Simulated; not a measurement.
# SiCl4 + H2O + HF: a complex and its separated parts, part 2 of 3

Gaussian basis. The steps go on from the part before.

**11. B3LYP-D4/def2-TZVPP**

The inputs:

parta/in.yaml

```yaml
crystal:
  periodic: [false, false, false]
  atoms:
    - {symbol: Si, position_ang: [-1.166273, 0.673771, 0.180311]}
    - {symbol: Cl, position_ang: [0.308245, -0.240821, 1.217535]}
    - {symbol: Cl, position_ang: [-0.485941, 1.178230, -1.655158]}
    - {symbol: Cl, position_ang: [-2.738604, -0.582954, -0.005795]}
    - {symbol: Cl, position_ang: [-1.748683, 2.340633, 1.164715]}
basis:
  gaussian: {orbitals: def2-TZVPP}
hamiltonian: {xc: {name: B3LYP}, dispersion: d4}
```

partb/in.yaml

```yaml
crystal:
  periodic: [false, false, false]
  atoms:
    - {symbol: H, position_ang: [1.252626, -0.546766, -0.379816]}
    - {symbol: O, position_ang: [0.717309, 0.220026, -0.594883]}
    - {symbol: H, position_ang: [0.800362, 0.323609, -1.545264]}
basis:
  gaussian: {orbitals: def2-TZVPP}
hamiltonian: {xc: {name: B3LYP}, dispersion: d4}
```

partc/in.yaml

```yaml
crystal:
  periodic: [false, false, false]
  atoms:
    - {symbol: H, position_ang: [1.245267, -1.577269, 1.154294]}
    - {symbol: F, position_ang: [1.815492, -1.788557, 0.463859]}
basis:
  gaussian: {orbitals: def2-TZVPP}
hamiltonian: {xc: {name: B3LYP}, dispersion: d4}
```

One command serves all of them, each in its own folder.

Started as:

```bash
dft run in.yaml --threads 4 --pin off --events-out ev --progress --plain --max-ram 46080MiB --backend cpu
```

parta printed (excerpt; [...] marks lines left out):

```text
Functional definition: B3LYP
  name "B3LYP"
  cite "Stephens, Devlin, Chabalowski & Frisch, J. Phys. Chem. 98, 11623 (1994) doi:10.1021/j100096a001"
  cite "Becke, Phys. Rev. A 38, 3098 (1988) doi:10.1103/PhysRevA.38.3098"
  cite "Lee, Yang & Parr, Phys. Rev. B 37, 785 (1988) doi:10.1103/PhysRevB.37.785"
  cite "Vosko, Wilk & Nusair, Can. J. Phys. 58, 1200 (1980) doi:10.1139/p80-159"
[...]
1543 factors; their error is unknown
[...]
mean field -57977.69706976 eV, -2130.6410686191 hartree, gradient 2.3e-5 eV, S^2 0.000000; 0 other end points of the search recorded, 0 dependent functions left out
reference -57977.69735040 eV, -2130.6410789324 hartree; 41, 41 occupied and 169, 169 virtual orbitals, 1543 factors
Total energy: -57978.14662945 eV, -2130.6575896328 hartree
```

Log of partb (excerpt; [...] marks lines left out):

```text
[... 6 set-up lines as earlier in the session ...]
[...]
269 factors; their error is unknown
[...]
mean field -2080.76395943 eV, -76.4666651165 hartree, gradient 1.5e-5 eV, S^2 0.000000; 0 other end points of the search recorded, 0 dependent functions left out
reference -2080.76409779 eV, -76.4666702012 hartree; 5, 5 occupied and 54, 54 virtual orbitals, 269 factors
Total energy: -2080.77252378 eV, -76.4669798507 hartree
```

Output in partc (excerpt; [...] marks lines left out):

```text
[... 6 set-up lines as earlier in the session ...]
[...]
215 factors; their error is unknown
[...]
mean field -2734.54626029 eV, -100.4927215234 hartree, gradient 1.9e-5 eV, S^2 0.000000; 0 other end points of the search recorded, 0 dependent functions left out
reference -2734.54635113 eV, -100.4927248618 hartree; 5, 5 occupied and 40, 40 virtual orbitals, 215 factors
Total energy: -2734.54934084 eV, -100.4928347319 hartree
```

Times: 2.3 s (parta), 0.2 s (partb), 0.15 s (partc) on 4 threads of AMD EPYC 7R13, shared host.

**12. r2SCAN0-D4/def2-TZVPP**

The same edit goes into each in.yaml of step 11 (parta, partb, partc):

```diff
-hamiltonian: {xc: {name: B3LYP}, dispersion: d4}
+hamiltonian: {xc: {name: r2SCAN0}, dispersion: d4}
```

One command serves all of them, each in its own folder.

Started as:

```bash
dft run in.yaml --threads 4 --pin off --events-out ev --progress --plain --max-ram 46080MiB --backend cpu
```

Output in parta (excerpt; [...] marks lines left out):

```text
Functional definition: r2SCAN0
  name "r2SCAN0"
  cite "Bursch, Neugebauer, Ehlert & Grimme, J. Chem. Phys. 156, 134105 (2022) doi:10.1063/5.0086040"
[... 3 set-up lines as earlier in the session ...]
[...]
1591 factors; their error is unknown
[...]
mean field -57971.55535234 eV, -2130.4153646668 hartree, gradient 4.5e-5 eV, S^2 0.000000; 0 other end points of the search recorded, 0 dependent functions left out
reference -57971.55535945 eV, -2130.4153649281 hartree; 41, 41 occupied and 169, 169 virtual orbitals, 1591 factors
Total energy: -57971.62861530 eV, -2130.4180570310 hartree
```

partb printed (excerpt; [...] marks lines left out):

```text
[... 6 set-up lines as earlier in the session ...]
[...]
269 factors; their error is unknown
[...]
mean field -2079.27468783 eV, -76.4119353947 hartree, gradient 2.1e-5 eV, S^2 0.000000; 0 other end points of the search recorded, 0 dependent functions left out
reference -2079.27469193 eV, -76.4119355454 hartree; 5, 5 occupied and 54, 54 virtual orbitals, 269 factors
Total energy: -2079.27609607 eV, -76.4119871467 hartree
```

partc printed (excerpt; [...] marks lines left out):

```text
[... 6 set-up lines as earlier in the session ...]
[...]
215 factors; their error is unknown
[...]
mean field -2732.94545873 eV, -100.4338931515 hartree, gradient 6.6e-5 eV, S^2 0.000000; 0 other end points of the search recorded, 0 dependent functions left out
reference -2732.94546119 eV, -100.4338932419 hartree; 5, 5 occupied and 40, 40 virtual orbitals, 215 factors
Total energy: -2732.94596317 eV, -100.4339116891 hartree
```

Times: 3.9 s (parta), 0.4 s (partb), 0.36 s (partc) on 4 threads of AMD EPYC 7R13, shared host.

**13. BHLYP-D4/def2-TZVPP**

The same edit goes into each in.yaml of step 12 (parta, partb, partc):

```diff
-hamiltonian: {xc: {name: r2SCAN0}, dispersion: d4}
+hamiltonian: {xc: {name: BHLYP}, dispersion: d4}
```

The same command starts each run, in its folder.

Started as:

```bash
dft run in.yaml --threads 4 --pin off --events-out ev --progress --plain --max-ram 46080MiB --backend cpu
```

Output in parta (excerpt; [...] marks lines left out):

```text
Functional definition: BHLYP
  name "BHLYP"
  cite "Becke, J. Chem. Phys. 98, 1372 (1993) doi:10.1063/1.464304"
[... 2 set-up lines as earlier in the session ...]
[...]
1686 factors; their error is unknown
[...]
mean field -57975.83616282 eV, -2130.5726815505 hartree, gradient 4.3e-5 eV, S^2 0.000000; 0 other end points of the search recorded, 0 dependent functions left out
reference -57975.83635346 eV, -2130.5726885565 hartree; 41, 41 occupied and 169, 169 virtual orbitals, 1686 factors
Total energy: -57976.23205298 eV, -2130.5872302457 hartree
```

Output in partb (excerpt; [...] marks lines left out):

```text
[... 5 set-up lines as earlier in the session ...]
[...]
295 factors; their error is unknown
[...]
mean field -2079.57889507 eV, -76.4231148046 hartree, gradient 2.0e-5 eV, S^2 0.000000; 0 other end points of the search recorded, 0 dependent functions left out
reference -2079.57898586 eV, -76.4231181412 hartree; 5, 5 occupied and 54, 54 virtual orbitals, 295 factors
Total energy: -2079.58393764 eV, -76.4233001155 hartree
```

Log of partc (excerpt; [...] marks lines left out):

```text
[... 5 set-up lines as earlier in the session ...]
[...]
234 factors; their error is unknown
[...]
mean field -2733.43313172 eV, -100.4518148032 hartree, gradient 1.2e-5 eV, S^2 0.000000; 0 other end points of the search recorded, 0 dependent functions left out
reference -2733.43319226 eV, -100.4518170279 hartree; 5, 5 occupied and 40, 40 virtual orbitals, 234 factors
Total energy: -2733.43492023 eV, -100.4518805296 hartree
```

Times: 2.3 s (parta), 0.2 s (partb), 0.15 s (partc) on 4 threads of AMD EPYC 7R13, shared host.

**14. CAM-B3LYP-D4/def2-TZVPP**

Each input of step 13 (parta, partb, partc) changes in the same lines:

```diff
-hamiltonian: {xc: {name: BHLYP}, dispersion: d4}
+hamiltonian: {xc: {name: CAM-B3LYP}, dispersion: d4}
```

Each run has its own folder and the same command.

Started as:

```bash
dft run in.yaml --threads 4 --pin off --events-out ev --progress --plain --max-ram 46080MiB --backend cpu
```

parta printed (excerpt; [...] marks lines left out):

```text
Functional definition: CAM-B3LYP
  name "CAM-B3LYP"
  cite "Yanai, Tew & Handy, Chem. Phys. Lett. 393, 51 (2004) doi:10.1016/j.cplett.2004.06.011"
  cite "Iikura, Tsuneda, Yanai & Hirao, J. Chem. Phys. 115, 3540 (2001) doi:10.1063/1.1383587"
[... 2 set-up lines as earlier in the session ...]
[...]
1543 factors; their error is unknown
242 factors; integrals over basis functions are off by at most 1.2e-5 eV
[...]
mean field -57977.45235117 eV, -2130.6320753767 hartree, gradient 5.9e-5 eV, S^2 0.000000; 0 other end points of the search recorded, 0 dependent functions left out
reference -57977.45248801 eV, -2130.6320804057 hartree; 41, 41 occupied and 169, 169 virtual orbitals, 1543 factors
Total energy: -57977.69482221 eV, -2130.6409860231 hartree
```

Log of partb (excerpt; [...] marks lines left out):

```text
[... 6 set-up lines as earlier in the session ...]
[...]
  # Exact exchange under (alpha + beta erf(omega r))/r, Becke's under what is left of 1/r.
[...]
269 factors; their error is unknown
72 factors; integrals over basis functions are off by at most 2.4e-5 eV
[...]
mean field -2079.99968898 eV, -76.4385786957 hartree, gradient 1.1e-5 eV, S^2 0.000000; 0 other end points of the search recorded, 0 dependent functions left out
reference -2079.99975641 eV, -76.4385811737 hartree; 5, 5 occupied and 54, 54 virtual orbitals, 269 factors
Total energy: -2080.00382234 eV, -76.4387305939 hartree
```

Output in partc (excerpt; [...] marks lines left out):

```text
[... 6 set-up lines as earlier in the session ...]
[...]
  # Exact exchange under (alpha + beta erf(omega r))/r, Becke's under what is left of 1/r.
[...]
215 factors; their error is unknown
48 factors; integrals over basis functions are off by at most 4.9e-5 eV
[...]
mean field -2733.85902819 eV, -100.4674662096 hartree, gradient 6.2e-5 eV, S^2 0.000000; 0 other end points of the search recorded, 0 dependent functions left out
reference -2733.85907232 eV, -100.4674678315 hartree; 5, 5 occupied and 40, 40 virtual orbitals, 215 factors
Total energy: -2733.86051264 eV, -100.4675207625 hartree
```

They took 2.6 s (parta), 0.25 s (partb), 0.15 s (partc) on 4 threads of AMD EPYC 7R13, shared host.

**15. wB97X-V/def2-TZVPP**

The same edit goes into each in.yaml of step 14 (parta, partb, partc):

```diff
-hamiltonian: {xc: {name: CAM-B3LYP}, dispersion: d4}
+hamiltonian: {xc: {name: wB97X-V}}
```

One command serves all of them, each in its own folder.

Started as:

```bash
dft run in.yaml --threads 4 --pin off --events-out ev --progress --plain --max-ram 46080MiB --backend cpu
```

Output in parta (excerpt; [...] marks lines left out):

```text
Functional definition: wB97X-V
  name "wB97X-V"
  cite "Mardirossian & Head-Gordon, Phys. Chem. Chem. Phys. 16, 9904 (2014) doi:10.1039/C3CP54374A"
[... 2 set-up lines as earlier in the session ...]
[...]
      + integral(e_c_pw_opposite_spin*poly(b97_u_opposite, cos0, cos1)) + vv10(b, c)
1531 factors; their error is unknown
214 factors; integrals over basis functions are off by at most 3.7e-5 eV
[...]
mean field -57967.19395992 eV, -2130.2550864519 hartree, gradient 1.3e-5 eV, S^2 0.000000; 0 other end points of the search recorded, 0 dependent functions left out
reference -57967.19395830 eV, -2130.2550863923 hartree; 41, 41 occupied and 169, 169 virtual orbitals, 1531 factors
Total energy: -57967.19395830 eV, -2130.2550863923 hartree
```

Log of partb (excerpt; [...] marks lines left out):

```text
[... 5 set-up lines as earlier in the session ...]
[...]
      + integral(e_c_pw_opposite_spin*poly(b97_u_opposite, cos0, cos1)) + vv10(b, c)
269 factors; their error is unknown
69 factors; integrals over basis functions are off by at most 2.2e-5 eV
[...]
mean field -2079.88766795 eV, -76.4344619986 hartree, gradient 2.2e-5 eV, S^2 0.000000; 0 other end points of the search recorded, 0 dependent functions left out
reference -2079.88766705 eV, -76.4344619657 hartree; 5, 5 occupied and 54, 54 virtual orbitals, 269 factors
Total energy: -2079.88766705 eV, -76.4344619657 hartree
```

Log of partc (excerpt; [...] marks lines left out):

```text
[... 5 set-up lines as earlier in the session ...]
[...]
      + integral(e_c_pw_opposite_spin*poly(b97_u_opposite, cos0, cos1)) + vv10(b, c)
215 factors; their error is unknown
48 factors; integrals over basis functions are off by at most 2.2e-5 eV
[...]
mean field -2733.49560705 eV, -100.4541107292 hartree, gradient 1.0e-5 eV, S^2 0.000000; 0 other end points of the search recorded, 0 dependent functions left out
reference -2733.49560646 eV, -100.4541107074 hartree; 5, 5 occupied and 40, 40 virtual orbitals, 215 factors
Total energy: -2733.49560646 eV, -100.4541107074 hartree
```

Wall times: 4.9 s (parta), 0.35 s (partb), 0.3 s (partc) on 4 threads of AMD EPYC 7R13, shared host.

**16. wB97M-V/def2-TZVPP**

Each input of step 15 (parta, partb, partc) changes in the same lines:

```diff
-hamiltonian: {xc: {name: wB97X-V}}
+hamiltonian: {xc: {name: wB97M-V}}
```

One command serves all of them, each in its own folder.

Started as:

```bash
dft run in.yaml --threads 4 --pin off --events-out ev --progress --plain --max-ram 46080MiB --backend cpu
```

parta printed (excerpt; [...] marks lines left out):

```text
Functional definition: wB97M-V
  name "wB97M-V"
  cite "Mardirossian & Head-Gordon, J. Chem. Phys. 144, 214110 (2016) doi:10.1063/1.4952647"
[... 2 set-up lines as earlier in the session ...]
  # Of w^i u^j: cxij and so on, Table III.
[...]
  gx(w, u) = 1 - cx + cx01*u + cx10*w
[...]
      + integral(e_c_pw_mod_opposite_spin*gos(b97_w_opposite, b97_u_opposite)) + vv10(b, c)
1531 factors; their error is unknown
214 factors; integrals over basis functions are off by at most 3.7e-5 eV
[...]
mean field -57973.21830865 eV, -2130.4764771841 hartree, gradient 1.2e-5 eV, S^2 0.000000; 0 other end points of the search recorded, 0 dependent functions left out
reference -57973.21834779 eV, -2130.4764786226 hartree; 41, 41 occupied and 169, 169 virtual orbitals, 1531 factors
Total energy: -57973.21834779 eV, -2130.4764786226 hartree
```

Output in partb (excerpt; [...] marks lines left out):

```text
[... 5 set-up lines as earlier in the session ...]
  # Of w^i u^j: cxij and so on, Table III.
[...]
  gx(w, u) = 1 - cx + cx01*u + cx10*w
[...]
      + integral(e_c_pw_mod_opposite_spin*gos(b97_w_opposite, b97_u_opposite)) + vv10(b, c)
269 factors; their error is unknown
69 factors; integrals over basis functions are off by at most 2.2e-5 eV
[...]
mean field -2079.85937461 eV, -76.4334222374 hartree, gradient 2.9e-5 eV, S^2 0.000000; 0 other end points of the search recorded, 0 dependent functions left out
reference -2079.85939661 eV, -76.4334230463 hartree; 5, 5 occupied and 54, 54 virtual orbitals, 269 factors
Total energy: -2079.85939661 eV, -76.4334230463 hartree
```

partc printed (excerpt; [...] marks lines left out):

```text
[... 5 set-up lines as earlier in the session ...]
  # Of w^i u^j: cxij and so on, Table III.
[...]
  gx(w, u) = 1 - cx + cx01*u + cx10*w
[...]
      + integral(e_c_pw_mod_opposite_spin*gos(b97_w_opposite, b97_u_opposite)) + vv10(b, c)
215 factors; their error is unknown
48 factors; integrals over basis functions are off by at most 2.2e-5 eV
[...]
mean field -2733.67553277 eV, -100.4607228773 hartree, gradient 1.2e-5 eV, S^2 0.000000; 0 other end points of the search recorded, 0 dependent functions left out
reference -2733.67554743 eV, -100.4607234163 hartree; 5, 5 occupied and 40, 40 virtual orbitals, 215 factors
Total energy: -2733.67554743 eV, -100.4607234163 hartree
```

They took 6 s (parta), 0.41 s (partb), 0.3 s (partc) on 4 threads of AMD EPYC 7R13, shared host.

**17. B2PLYP/def2-TZVPP**

The same edit goes into each in.yaml of step 16 (parta, partb, partc):

```diff
-hamiltonian: {xc: {name: wB97M-V}}
+hamiltonian: {xc: {name: B2PLYP}}
```

Each run has its own folder and the same command.

Started as:

```bash
dft run in.yaml --threads 4 --pin off --events-out ev --progress --plain --max-ram 46080MiB --backend cpu
```

parta printed (excerpt; [...] marks lines left out):

```text
Functional definition: B2PLYP
  name "B2PLYP"
  cite "Grimme, J. Chem. Phys. 124, 034108 (2006) doi:10.1063/1.2148954"
[... 2 set-up lines as earlier in the session ...]
[...]
1259 factors; integrals over basis functions are off by at most 7.0e-4 eV
[...]
mean field -57950.78758904 eV, -2129.6521634425 hartree, gradient 4.2e-6 eV, S^2 0.000000; 0 other end points of the search recorded, 0 dependent functions left out
25 core orbitals not correlated: weight in the atoms' cores, before any rotation towards them, 1.000 or more for the frozen orbitals, at most 0.000 for the correlated occupied ones
reference -57950.78776747 eV, -2129.6521699997 hartree; 16, 16 occupied and 169, 169 virtual orbitals, 1259 factors
second order -28.66649286 eV of doubles, -0.00000000 eV of singles
Total energy: -57958.52772054 eV, -2129.9366080288 hartree
```

partb printed (excerpt; [...] marks lines left out):

```text
[... 5 set-up lines as earlier in the session ...]
[...]
361 factors; integrals over basis functions are off by at most 8.7e-4 eV
[...]
mean field -2077.03826937 eV, -76.3297485324 hartree, gradient 1.4e-6 eV, S^2 0.000000; 0 other end points of the search recorded, 0 dependent functions left out
1 core orbitals not correlated: weight in the atoms' cores, before any rotation towards them, 1.000 or more for the frozen orbitals, at most 0.000 for the correlated occupied ones
reference -2077.03835440 eV, -76.3297516570 hartree; 4, 4 occupied and 54, 54 virtual orbitals, 361 factors
second order -8.41872421 eV of doubles, -0.00000000 eV of singles
Total energy: -2079.31140994 eV, -76.4132849072 hartree
```

Log of partc (excerpt; [...] marks lines left out):

```text
[... 5 set-up lines as earlier in the session ...]
[...]
287 factors; integrals over basis functions are off by at most 1.0e-3 eV
[...]
mean field -2730.72523179 eV, -100.3523013163 hartree, gradient 1.4e-6 eV, S^2 0.000000; 0 other end points of the search recorded, 0 dependent functions left out
1 core orbitals not correlated: weight in the atoms' cores, before any rotation towards them, 1.000 or more for the frozen orbitals, at most 0.000 for the correlated occupied ones
reference -2730.72528849 eV, -100.3523034001 hartree; 4, 4 occupied and 40, 40 virtual orbitals, 287 factors
second order -8.59405721 eV of doubles, -0.00000000 eV of singles
Total energy: -2733.04568394 eV, -100.4375763600 hartree
```

Times: 3.7 s (parta), 0.36 s (partb), 0.2 s (partc) on 4 threads of AMD EPYC 7R13, shared host.

**18. PBE-QIDH/def2-TZVPP**

The same edit goes into each in.yaml of step 17 (parta, partb, partc):

```diff
-hamiltonian: {xc: {name: B2PLYP}}
+hamiltonian: {xc: {name: PBE-QIDH}}
```

The same command starts each run, in its folder.

Started as:

```bash
dft run in.yaml --threads 4 --pin off --events-out ev --progress --plain --max-ram 46080MiB --backend cpu
```

Log of parta (excerpt; [...] marks lines left out):

```text
Functional definition: PBE-QIDH
  name "PBE-QIDH"
  cite "Brémond, Sancho-García, Pérez-Jiménez & Adamo, J. Chem. Phys. 141, 031101 (2014) doi:10.1063/1.4890314"
[... 1 set-up line as earlier in the session ...]
[...]
1259 factors; integrals over basis functions are off by at most 7.0e-4 eV
[...]
mean field -57936.05516091 eV, -2129.1107566949 hartree, gradient 4.9e-6 eV, S^2 0.000000; 0 other end points of the search recorded, 0 dependent functions left out
25 core orbitals not correlated: weight in the atoms' cores, before any rotation towards them, 1.000 or more for the frozen orbitals, at most 0.000 for the correlated occupied ones
reference -57936.05517224 eV, -2129.1107571111 hartree; 16, 16 occupied and 169, 169 virtual orbitals, 1259 factors
second order -26.60687230 eV of doubles, -0.00000000 eV of singles
Total energy: -57944.92412967 eV, -2129.4366852852 hartree
```

Log of partb (excerpt; [...] marks lines left out):

```text
[... 4 set-up lines as earlier in the session ...]
[...]
361 factors; integrals over basis functions are off by at most 8.7e-4 eV
[...]
mean field -2075.58433129 eV, -76.2763172932 hartree, gradient 2.3e-6 eV, S^2 0.000000; 0 other end points of the search recorded, 0 dependent functions left out
1 core orbitals not correlated: weight in the atoms' cores, before any rotation towards them, 1.000 or more for the frozen orbitals, at most 0.000 for the correlated occupied ones
reference -2075.58433678 eV, -76.2763174950 hartree; 4, 4 occupied and 54, 54 virtual orbitals, 361 factors
second order -7.85898890 eV of doubles, -0.00000000 eV of singles
Total energy: -2078.20399975 eV, -76.3725883334 hartree
```

partc printed (excerpt; [...] marks lines left out):

```text
[... 4 set-up lines as earlier in the session ...]
[...]
287 factors; integrals over basis functions are off by at most 1.0e-3 eV
[...]
mean field -2728.92248741 eV, -100.2860516822 hartree, gradient 3.9e-6 eV, S^2 0.000000; 0 other end points of the search recorded, 0 dependent functions left out
1 core orbitals not correlated: weight in the atoms' cores, before any rotation towards them, 1.000 or more for the frozen orbitals, at most 0.000 for the correlated occupied ones
reference -2728.92249076 eV, -100.2860518055 hartree; 4, 4 occupied and 40, 40 virtual orbitals, 287 factors
second order -8.07155490 eV of doubles, -0.00000000 eV of singles
Total energy: -2731.61300906 eV, -100.3849265293 hartree
```

They took 3.8 s (parta), 0.25 s (partb), 0.21 s (partc) on 4 threads of AMD EPYC 7R13, shared host.

(Continued in part 3 of 3.)
